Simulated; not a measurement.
# Hf2AlN3: one candidate of a structure search, part 2 of 2

The task: take a trial cell of Hf2AlN3 to zero force and stress.

DFT PBE, scalar-relativistic, plane waves, PAW. Earlier steps stand in the parts before.

## (4) Relaxation on the finer mesh

The end of the coarse run is made exact in the group found at a tolerance of 0.06 Å and reduced to its primitive cell.

Input file input.yaml:

```yaml
crystal:
  lattice:
    - [3.1115978148, 0.0, 0.0]
    - [-1.5557989074, 2.694722754, 0.0]
    - [0.0, 0.0, 7.719572568]
  atoms:
    - { symbol: Hf, position: [0.3333333333, 0.6666666667, 0.1666560798] }
    - { symbol: Hf, position: [0.6666666667, 0.3333333333, 0.8333439202] }
    - { symbol: Al, position: [0.0, 0.0, 0.5] }
    - { symbol: "N", position: [0.6666666667, 0.3333333333, 0.3546812387] }
    - { symbol: "N", position: [0.3333333333, 0.6666666667, 0.6453187613] }
    - { symbol: "N", position: [0.0, 0.0, 0.0] }
basis:
  ecutwfc: 420
kpoints:
  mp_grid: { grid: [12, 12, 6] }
hamiltonian:
  xc: pbe
scf:
  occupations: { method: gaussian, width: 0.1 }
output:
  forces: true
  stress: true
  eigenvalues: true
relax:
  adjacent_minimum: "off"
  f_tol: 0.01
  max_steps: 80
  cell: { stress_tol: 0.05 }
```

Launch:

```bash
$ dft run input.yaml --threads 1 --pin off --max-ram 2560MiB --backend cpu --events-out ev --progress --plain --runs-dir out
```

Output (excerpt; [...] marks lines left out):

```text
Warning: RAYON_NUM_THREADS=1 ignored (pool sized by the plan → 1); use --threads N
[...]
Pseudopotentials: kind: paw
Pseudopotential: Hf, paw, valence charge 26, recommended cutoff 420 eV (normal), Hf.paw
Pseudopotential: Al, paw, valence charge 3, recommended cutoff 420 eV (normal), Al.paw
Pseudopotential: N, paw, valence charge 5, recommended cutoff 420 eV (normal), N.paw
Functional definition: PBE
[...]
Crystal: 6 atoms, lattice volume = 64.728 Å³
Basis set: ecut = 420 eV, 1249 PW (Γ), exchange–correlation on 48×48×108 points (8 copies of the dense FFT grid, shifted against one another)
Bands: 42, of which v1, the nominal top of the filled ones, is band 35 counted from 1 (34 counted from 0)
Symmetry: 12 space group operations
Space group: P-3m1 (ITA 164), of the structure as read, at distance tolerance 4.0e-5 Å
k-points: 100 of 864
[...]
--- Band table (eV; the first three rows and the last of 100) ---
[...]
--- Relaxed structure (3 steps of the walk, 2 accepted, 1 SCFs on fresh bases) ---
  F+E_penalty+E_count = -33140.52613091 eV   max|allowed force component| = 8.562e-3 eV/Å   (the final SCF, on the basis selected at the relaxed cell)
  cell:  # Å, volume = 64.7996 Å³
    - [3.1090610106711645, 0.0, 7.693164338803605e-19]
    - [-1.5545305053355822, 2.6925258171569504, -3.8465821694018095e-19]
    - [1.9085995017806338e-18, 6.171426422457998e-33, 7.740754093686091]
  atoms:
    - { symbol: Hf, position: [0.33333333333333326, 0.6666666666666665, 0.16681387702685294] }
    - { symbol: Hf, position: [0.6666666666666666, 0.33333333333333326, 0.8331861229731469] }
    - { symbol: Al, position: [4.81482486096809e-35, -1.4889672953806595e-36, 0.4999999999999999] }
    - { symbol: N, position: [0.6666666666666666, 0.33333333333333326, 0.354977799989896] }
    - { symbol: N, position: [0.33333333333333326, 0.6666666666666665, 0.6450222000101037] }
    - { symbol: N, position: [-7.2905352266644745e-37, -4.466901886141751e-36, 9.363231473720494e-21] }
```

It took 60 s on 1 thread of Intel Xeon Platinum 8259CL at 2.50GHz (Skylake/Cascade Lake), shared host; peak memory 0.56 GiB.

The steps of the relaxation:

```csv
step,energy from step 1 (eV/cell),largest force component (eV/Å),pressure (GPa),volume (Å³)
1,0.0000,0.0459,0.31,64.73
2,0.0008,0.0076,-0.19,64.84
3,-0.0005,0.0087,-0.03,64.80
4,-0.0007,0.0086,-0.02,64.80
```

Step 1 is the start. Step 4 repeats the geometry before it on a plane-wave basis chosen anew for that cell, so its energy need not be comparable with the rows above. Step 2 was tried and not accepted.

|  | before | after | change |
| --- | --- | --- | --- |
| a (Å) | 3.112 | 3.109 | -0.1 % |
| b (Å) | 3.112 | 3.109 | -0.1 % |
| c (Å) | 7.720 | 7.741 | +0.3 % |
| volume (Å³/atom) | 10.79 | 10.80 | +0.1 % |
| shortest distance (Å) | 2.118 | 2.117 | 0.0 % |
| space group (0.01 Å) | P-3m1 | P-3m1 | same |

The run keeps the 12 symmetry operations of the start, so it could not have lowered the symmetry.

## (5) Summary of results

What follows sums up all 2 parts. Changes of volume or cell count from the first structure of part 1.

| quantity | value |
| --- | --- |
| symmetry at the end (tolerance 0.05 Å) | space group P-3m1 (No. 164) |
| conventional cell | a = 3.109 Å, b = 3.109 Å, c = 7.741 Å, α = 90.00°, β = 90.00°, γ = 120.00° |
| volume | 10.80 Å³/atom |
| energy over the elements (uncorrected; H, N, O, F and Cl as molecules) | -1.38 eV/atom |
| gap on the mesh | none (metal) |

The space group P-3m1 (No. 164) is kept, and the volume per atom shrinks by 24.4 % from the first guess. It lies below the elements, which doesn't yet make it stable: competing phases were not computed in this session. No finished test with a distortion of lower symmetry is shown, so the end may be a saddle point. The runs treat Hf without spin-orbit coupling.
